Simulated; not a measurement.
**BIr: the effect of functional**

BIr:

```
Ir B
1.0
     3.02169    0.00000    0.00000
    -1.51085    2.61686    0.00000
     0.00000    0.00000    2.68483
Ir B
1 1
Direct
  0.66667 0.33333 0.00000
  0.00000 0.00000 0.50000
```

The cell comes from a database or a generator and needn't be the stable form of this composition.

The cell isn't the ideal one: volume scaled by 0.98.

Alike in all runs:

```yaml
Program: an electronic-structure code
Task: single point
Potentials_or_basis: all-electron LAPW, scalar-relativistic
Basis_error_allowed: 0.001 eV/atom
k_mesh: 10 × 10 × 10
Occupations: fermi-dirac, width 0.05 eV
Spin: no spin polarisation
```

```tsv
functional	cutoff	pressure (GPa)
LDA	303 eV (chosen from the basis error)	-4.4
PBEsol	301 eV (chosen from the basis error)	?
r2SCAN	301 eV (chosen from the basis error)	4.7
```

Q: What does the run with functional PBEsol give?

A: Pressure 1.0 GPa.

Timing: 3 timed runs behind this (inputs of 2 atoms) took 25 to 35 s of wall time each, on one thread of Intel Xeon Platinum 8259CL (Skylake/Cascade Lake). The hosts were shared with other jobs. The program was a development build.
